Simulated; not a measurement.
# Rb7Li: one candidate of a structure search, part 3 of 3

Aim: relax a trial structure of Rb7Li and see where it ends.

DFT PBE, scalar-relativistic, plane waves, PAW. The steps go on from the part before.

### 5 Relaxation repeated from the relaxed cell

input.yaml reads:

```yaml
crystal:
  lattice:
    - [9.9011132776, 0.0, 0.0]
    - [0.0, 9.9011132776, 0.0]
    - [0.0, 0.0, 9.9011132776]
  atoms:
    - { symbol: Rb, position: [0.2083827274, 0.2083827274, 0.2083827274] }
    - { symbol: Rb, position: [0.0, 0.5, 0.5] }
    - { symbol: Rb, position: [0.5, 0.5, 0.0] }
    - { symbol: Rb, position: [0.5, 0.0, 0.5] }
    - { symbol: Rb, position: [0.7916172726, 0.2083827274, 0.7916172726] }
    - { symbol: Rb, position: [0.7916172726, 0.7916172726, 0.2083827274] }
    - { symbol: Rb, position: [0.2083827274, 0.7916172726, 0.7916172726] }
    - { symbol: Li, position: [0.0, 0.0, 0.0] }
basis:
  ecutwfc: 420
kpoints:
  mp_grid: { grid: [4, 4, 4] }
hamiltonian:
  xc: pbe
scf:
  occupations: { method: gaussian, width: 0.1 }
output:
  forces: true
  stress: true
  eigenvalues: true
relax:
  adjacent_minimum: "off"
  f_tol: 0.01
  max_steps: 80
  cell: { stress_tol: 0.05 }
```

On the command line:

```bash
dft run input.yaml --threads 1 --pin off --max-ram 2560MiB --backend cpu --events-out ev --progress --plain --runs-dir out
```

What it wrote:

```text
Warning: RAYON_NUM_THREADS=1 ignored (pool sized by the plan → 1); use --threads N
Engine: dft, x86_64-unknown-linux-gnu
Pseudopotentials: kind: paw
Pseudopotential: Rb, paw, valence charge 9, recommended cutoff 420 eV (normal), Rb.paw
Pseudopotential: Li, paw, valence charge 3, recommended cutoff 420 eV (normal), Li.paw
Functional definition: PBE
  parameter kappa = 0.804
  parameter beta = 0.06672455060314922
  exchange = pbe_x(kappa = kappa, mu = beta*pi^2/3)
  correlation = pbe_c(beta = beta)
Crystal: 8 atoms, lattice volume = 970.626 Å³
Basis set: ecut = 420 eV, 18949 PW (Γ), exchange–correlation on 144×144×144 points (8 copies of the dense FFT grid, shifted against one another)
Bands: 41, of which v1, the nominal top of the filled ones, is band 33 counted from 1 (32 counted from 0)
Symmetry: 24 space group operations
Space group: P-43m (ITA 215), of the structure as read, at distance tolerance 9.9e-5 Å
k-points: 10 of 64 (time reversal used)
Non-local potential: Rb, projectors of the file, l = 0: 3, l = 1: 2, l = 2: 2
Non-local potential: Li, projectors of the file, l = 0: 3, l = 1: 2, l = 2: 1
PAW form: soft (Blöchl's): semilocal exchange-correlation on the pseudo side does not see the compensation charge
PAW one-centre angular grid: Rb, 110 points (default); XC on 64 Gauss nodes
PAW one-centre angular grid: Li, 110 points (default); XC on 64 Gauss nodes
Initial density: superposition of atomic densities (neutral atoms: chi_scale 0, normalization atom), corrected by the library's trained network
Initial wavefunctions: pseudopotential atomic-orbital guess
Functional: x = pbe(κ = 0.804, μ = 0.2195149727645171), c = pbe(β = 0.06672455060314922)
SCF iter   1: F=—  HF=-23073.772855 eV  |F-HF|=—  |Δ(HF+E_count)|=         —  Δρ=6.70e-4  dr2=2.36e-2  ethr=1.77e-3  ⟨swp⟩=13.0  Hψ=2139  notcnv=0
preconditioner: auto → LDOS  [metal: Δε(μ)=0.051 eV  Ē_g=1.497 eV  σ=0.100 eV  W_gap=0.28  n_scr=80 (ndim 8)  ℏωp=3.4 eV  f_vac=0.068  D(μ)=7.83/eV (n_scr^D=26)  β→1.0]
SCF iter   2: F=—  HF=-23073.784945 eV  |F-HF|=—  |Δ(HF+E_count)|=   1.21e-2  Δρ=3.47e-4  dr2=4.06e-3  ethr=3.58e-5  ⟨swp⟩=2.9  Hψ=783  notcnv=0
SCF iter   3: F=—  HF=-23073.785848 eV  |F-HF|=—  |Δ(HF+E_count)|=   9.03e-4  Δρ=1.78e-4  dr2=6.82e-4  ethr=6.16e-6  ⟨swp⟩=2.0  Hψ=566  notcnv=0
SCF iter   4: F=—  HF=-23073.786169 eV  |F-HF|=—  |Δ(HF+E_count)|=   3.21e-4  Δρ=1.25e-4  dr2=3.30e-4  ethr=1.03e-6  ⟨swp⟩=2.1  Hψ=702  notcnv=0
SCF iter   5: F=—  HF=-23073.786142 eV  |F-HF|=—  |Δ(HF+E_count)|=   2.68e-5  Δρ=1.32e-5  dr2=4.15e-6  ethr=5.01e-7  ⟨swp⟩=2.0  Hψ=564  notcnv=0
SCF iter   6: F=—  HF=-23073.786410 eV  |F-HF|=—  |Δ(HF+E_count)|=   2.67e-4  Δρ=5.09e-6  dr2=8.04e-7  ethr=6.29e-9  ⟨swp⟩=2.9  Hψ=762  notcnv=0
SCF iter   7: F=-23073.786410 eV  HF=-23073.786410 eV  |F-HF|=1.36e-8  |Δ(HF+E_count)|=   3.39e-7  Δρ=1.21e-6  dr2=5.03e-8  ethr=1.52e-10  ⟨swp⟩=12.7  Hψ=2591  notcnv=0
SCF 1 converged in 7 iterations: F = -23073.786410 eV  dr2 = 5.03e-8
relax step   1: F+E_penalty+E_count = -23073.78640997 eV  Δ(F+E_penalty+E_count) = +0.000e0 eV  max|allowed force component| = 3.183e-3 eV/Å  Δτ_max = 0.0000 Å  P = +0.002 GPa  Ω = 970.626 Å³  (7 SCF iters, dr2 threshold 1.00e-7 eV, accepted)
Initial density: handed on by an earlier stage of this run
Initial wavefunctions: pseudopotential atomic-orbital guess (no wavefunctions were taken with the density)
iter 1 solved again at ethr=5.14e-6 eV; its pass at ethr=3.10e-3 eV (dr2=3.39e-3 eV) is discarded
SCF iter   1: F=—  HF=-23073.786130 eV  |F-HF|=—  |Δ(HF+E_count)|=         —  Δρ=2.45e-6  dr2=3.40e-7  ethr=5.14e-6  ⟨swp⟩=4.4  Hψ=3416  notcnv=0
eigensolver tolerance schedule: the retry pair's looser diagonalisation over-reported the residual by 9983.15 of it (diagonalisation noise at an unbounded share of the residual, at the tolerance the schedule requests for it); recorded, not acted on — ethr = c·dr2/N_el stays at c = 1.0e-1
preconditioner: auto → LDOS  [metal: Δε(μ)=0.049 eV  Ē_g=1.496 eV  σ=0.100 eV  W_gap=0.27  n_scr=80 (ndim 8)  ℏωp=3.4 eV  f_vac=0.031  D(μ)=7.98/eV (n_scr^D=26)  β→1.0]
SCF iter   2: F=—  HF=-23073.786410 eV  |F-HF|=—  |Δ(HF+E_count)|=   2.80e-4  Δρ=2.28e-6  dr2=2.06e-7  ethr=5.14e-10  ⟨swp⟩=4.4  Hψ=1131  notcnv=0
SCF iter   3: F=—  HF=-23073.786410 eV  |F-HF|=—  |Δ(HF+E_count)|=   3.18e-8  Δρ=1.05e-6  dr2=6.08e-8  ethr=3.12e-10  ⟨swp⟩=1.1  Hψ=413  notcnv=0
SCF iter   4: F=—  HF=-23073.786410 eV  |F-HF|=—  |Δ(HF+E_count)|=   6.15e-9  Δρ=6.13e-7  dr2=7.82e-9  ethr=9.21e-11  ⟨swp⟩=2.0  Hψ=443  notcnv=0
SCF iter   5: F=—  HF=-23073.786410 eV  |F-HF|=—  |Δ(HF+E_count)|=  6.62e-10  Δρ=3.68e-7  dr2=6.44e-9  ethr=1.19e-11  ⟨swp⟩=3.2  Hψ=803  notcnv=0
SCF iter   6: F=—  HF=-23073.786410 eV  |F-HF|=—  |Δ(HF+E_count)|=  7.24e-10  Δρ=2.27e-7  dr2=2.63e-9  ethr=9.76e-12  ⟨swp⟩=1.1  Hψ=413  notcnv=0
SCF iter   7: F=—  HF=-23073.786410 eV  |F-HF|=—  |Δ(HF+E_count)|=  4.40e-10  Δρ=1.04e-7  dr2=6.29e-10  ethr=3.98e-12  ⟨swp⟩=1.2  Hψ=414  notcnv=0
SCF iter   8: F=-23073.786410 eV  HF=-23073.786410 eV  |F-HF|=4.73e-11  |Δ(HF+E_count)|=  1.02e-10  Δρ=3.60e-8  dr2=7.68e-11  ethr=1.00e-12  ⟨swp⟩=7.4  Hψ=1833  notcnv=0
SCF 2 converged in 8 iterations: F = -23073.786410 eV  dr2 = 7.68e-11
relax step   2: F+E_penalty+E_count = -23073.78640998 eV  Δ(F+E_penalty+E_count) = -7.767e-9 eV  max|allowed force component| = 3.188e-3 eV/Å  Δτ_max = 0.0000 Å  P = +0.002 GPa  Ω = 970.626 Å³  stress off target by 2.20e-3 GPa  SCF on the basis re-selected at this cell (its energy is not comparable with the rows above)  (8 SCF iters)
basis re-selected at this cell: Δ(F+E_penalty+E_count) = -7.767e-9 eV, ΔP = -0.000 GPa vs the last step (what re-selecting the basis moved, of the pressure what is left beyond the Pulay correction that the steps carried, after the strain that the cell walked since its last selection, with what the two solves' SCF thresholds leave and, on support functions, any second-order correction that the steps lacked; it is no measure of the basis error at this ecutwfc). This SCF's stress stands 2.20e-3 GPa from its target on what of the cell is left free (relax.cell.stress_tol is 5.00e-2 GPa) and its largest allowed force component is 3.19e-3 eV/Å (relax.f_tol is 1.00e-2 eV/Å): within both
SCF converged after 8 iterations
Free energy (F): -23073.786410 eV
Harris-Foulkes:  -23073.786410 eV  (|F-HF|=4.73e-11)
Internal energy: -23073.746534 eV  (E = F + TS)
E sigma→0 (E₀):  -23073.766472 eV
Entropy (-TS):   -0.039876 eV (-4.985 meV/atom)
Fermi energy:    0.646886 eV
--- Per-component energies (eV) ---
  E_band       = -1028.410877
  E_kinetic    = 1352.569594
  E_local      = -5900.123228  (includes V_loc(G=0)·N_el)
  E_nonlocal   = 1182.485244
  E_hartree    = 1781.359429
  E_xc         = -911.547675
  E_vxc        = -954.735900  (∫ρ·V_xc dr)
  E_paw        = -18347.185234  (= ΣΔE_a)
  E_vpaw       = -271.325362  (= ΣTr[D̂ρ^β])
  E_aug_tail   = 0.000007  (compensation charges beyond the density's cutoff)
  E_ewald      = -2231.304671
  E_smearing   = -0.039876  (= −TS)
  E_closure    = 0.000000  (closes the sum)
  Σ components = -23073.786410   (vs F -23073.786410, Δ=0.00e0)
--- Forces (eV/Å), atoms counted from 1 ---
  atom   1  Rb    -0.00318789    -0.00318789    -0.00318789
  atom   2  Rb     0.00000000    -0.00000000    -0.00000000
  atom   3  Rb     0.00000000    -0.00000000    -0.00000000
  atom   4  Rb     0.00000000     0.00000000     0.00000000
  atom   5  Rb     0.00318789    -0.00318789     0.00318789
  atom   6  Rb     0.00318789     0.00318789    -0.00318789
  atom   7  Rb    -0.00318789     0.00318789     0.00318789
  atom   8  Li     0.00000000    -0.00000000    -0.00000000
  max |Σ_I F_I| component: 1.57e-17 eV/Å
--- Stress (GPa, compression-positive) ---
        0.002196      -0.000000      -0.000000
       -0.000000       0.002196      -0.000000
        0.000000      -0.000000       0.002196
  P = ⅓ Tr σ = 0.0022 GPa (0.022 kbar)
--- Band table (eV; the first three rows and the last of 10) ---
  k-point 0: bands = ["-47.3793", "-28.6916", "-28.6914", "-28.6914", "-28.5302", "-28.5302", "-28.5302", "-28.5302", "-12.7877", "-12.7877", "-12.7877", "-12.7805", "-12.7805", "-12.7805", "-12.7711", "-12.7711", "-12.7711", "-12.6218", "-12.6218", "-12.6157", "-12.6150", "-12.6150", "-12.6150", "-12.6053", "-12.6053", "-12.6053", "-12.6018", "-12.6018", "-12.6018", "-1.0312", "0.3102", "0.6291", "0.6291", "0.6291", "0.7347", "0.7347", "1.6466", "1.8927", "1.8927", "1.8927", "1.9381"]
  k-point 1: bands = ["-47.3793", "-28.6916", "-28.6915", "-28.6914", "-28.5302", "-28.5302", "-28.5302", "-28.5301", "-12.7878", "-12.7872", "-12.7872", "-12.7812", "-12.7812", "-12.7806", "-12.7711", "-12.7709", "-12.7709", "-12.6209", "-12.6205", "-12.6167", "-12.6139", "-12.6139", "-12.6132", "-12.6064", "-12.6063", "-12.6063", "-12.6034", "-12.6019", "-12.6019", "-0.9312", "-0.0763", "0.4949", "0.6980", "0.6980", "0.8097", "1.3647", "1.4422", "1.5459", "1.5459", "1.5915", "1.9252"]
  k-point 2: bands = ["-47.3793", "-28.6915", "-28.6915", "-28.6914", "-28.5303", "-28.5302", "-28.5302", "-28.5301", "-12.7880", "-12.7865", "-12.7865", "-12.7821", "-12.7821", "-12.7806", "-12.7711", "-12.7708", "-12.7708", "-12.6198", "-12.6189", "-12.6176", "-12.6123", "-12.6123", "-12.6110", "-12.6079", "-12.6078", "-12.6078", "-12.6056", "-12.6019", "-12.6019", "-0.7303", "-0.4544", "0.5332", "0.8016", "0.8016", "0.9336", "1.2643", "1.3003", "1.3003", "1.3255", "1.8755", "2.0691"]
  k-point 9: bands = ["-47.3793", "-28.6915", "-28.6915", "-28.6915", "-28.5303", "-28.5301", "-28.5301", "-28.5301", "-12.7842", "-12.7842", "-12.7842", "-12.7841", "-12.7841", "-12.7841", "-12.7731", "-12.7701", "-12.7701", "-12.6187", "-12.6187", "-12.6187", "-12.6155", "-12.6155", "-12.6090", "-12.6082", "-12.6082", "-12.6082", "-12.6013", "-12.6013", "-12.6013", "-0.4074", "0.1188", "0.1188", "0.1188", "0.5360", "0.5360", "0.5360", "0.8002", "2.1334", "2.1334", "2.1334", "2.2541"]
--- Relaxed structure (1 steps of the walk, 1 accepted, 1 SCFs on fresh bases) ---
  F+E_penalty+E_count = -23073.78640998 eV   max|allowed force component| = 3.188e-3 eV/Å   (the final SCF, on the basis selected at the relaxed cell)
  cell:  # Å, volume = 970.6264 Å³
    - [9.9011132776, 0.0, 0.0]
    - [0.0, 9.9011132776, 0.0]
    - [0.0, 0.0, 9.9011132776]
  atoms:
    - { symbol: Rb, position: [0.20838272740000002, 0.20838272740000002, 0.20838272740000002] }
    - { symbol: Rb, position: [0.0, 0.5, 0.5] }
    - { symbol: Rb, position: [0.5, 0.5, 0.0] }
    - { symbol: Rb, position: [0.5, 0.0, 0.5] }
    - { symbol: Rb, position: [0.7916172726000001, 0.20838272740000002, 0.7916172726000001] }
    - { symbol: Rb, position: [0.7916172726000001, 0.7916172726000001, 0.20838272740000002] }
    - { symbol: Rb, position: [0.20838272740000002, 0.7916172726000001, 0.7916172726000001] }
    - { symbol: Li, position: [0.0, 0.0, 0.0] }
```

It took 61 s on 1 thread of AMD EPYC 7B13 (Zen 3), shared host; peak memory 0.97 GiB.

Step by step:

```csv
step,energy from step 1 (eV/cell),largest force component (eV/Å),pressure (GPa),volume (Å³)
1,0.0000,0.0032,0.00,970.63
2,0.0000,0.0032,0.00,970.63
```

Step 1 is the start. Step 2 repeats the geometry before it on a plane-wave basis chosen anew for that cell, so its energy need not be comparable with the rows above.

|  | before | after | change |
| --- | --- | --- | --- |
| a (Å) | 9.901 | 9.901 | 0.0 % |
| b (Å) | 9.901 | 9.901 | 0.0 % |
| c (Å) | 9.901 | 9.901 | 0.0 % |
| volume (Å³/atom) | 121.33 | 121.33 | 0.0 % |
| shortest distance (Å) | 3.574 | 3.574 | 0.0 % |
| space group (0.01 Å) | P-43m | P-43m | same |

The run keeps the 24 symmetry operations of the start, so it could not have lowered the symmetry.

### 6 Summary of results

What follows sums up all 3 parts. Changes of volume or cell count from the first structure of part 1.

| quantity | value |
| --- | --- |
| symmetry at the end (tolerance 0.05 Å) | space group P-43m (No. 215) |
| conventional cell | a = 9.901 Å, b = 9.901 Å, c = 9.901 Å, α = 90.00°, β = 90.00°, γ = 90.00° |
| volume | 121.33 Å³/atom |
| energy over the elements | +0.30 eV/atom |
| gap on the mesh | none (metal) |

The space group P-43m (No. 215) is kept, and the volume per atom grows by 140.5 % from the first guess. With a positive formation energy it can't be a ground state. No finished test with a distortion of lower symmetry is shown, so the end may be a saddle point.
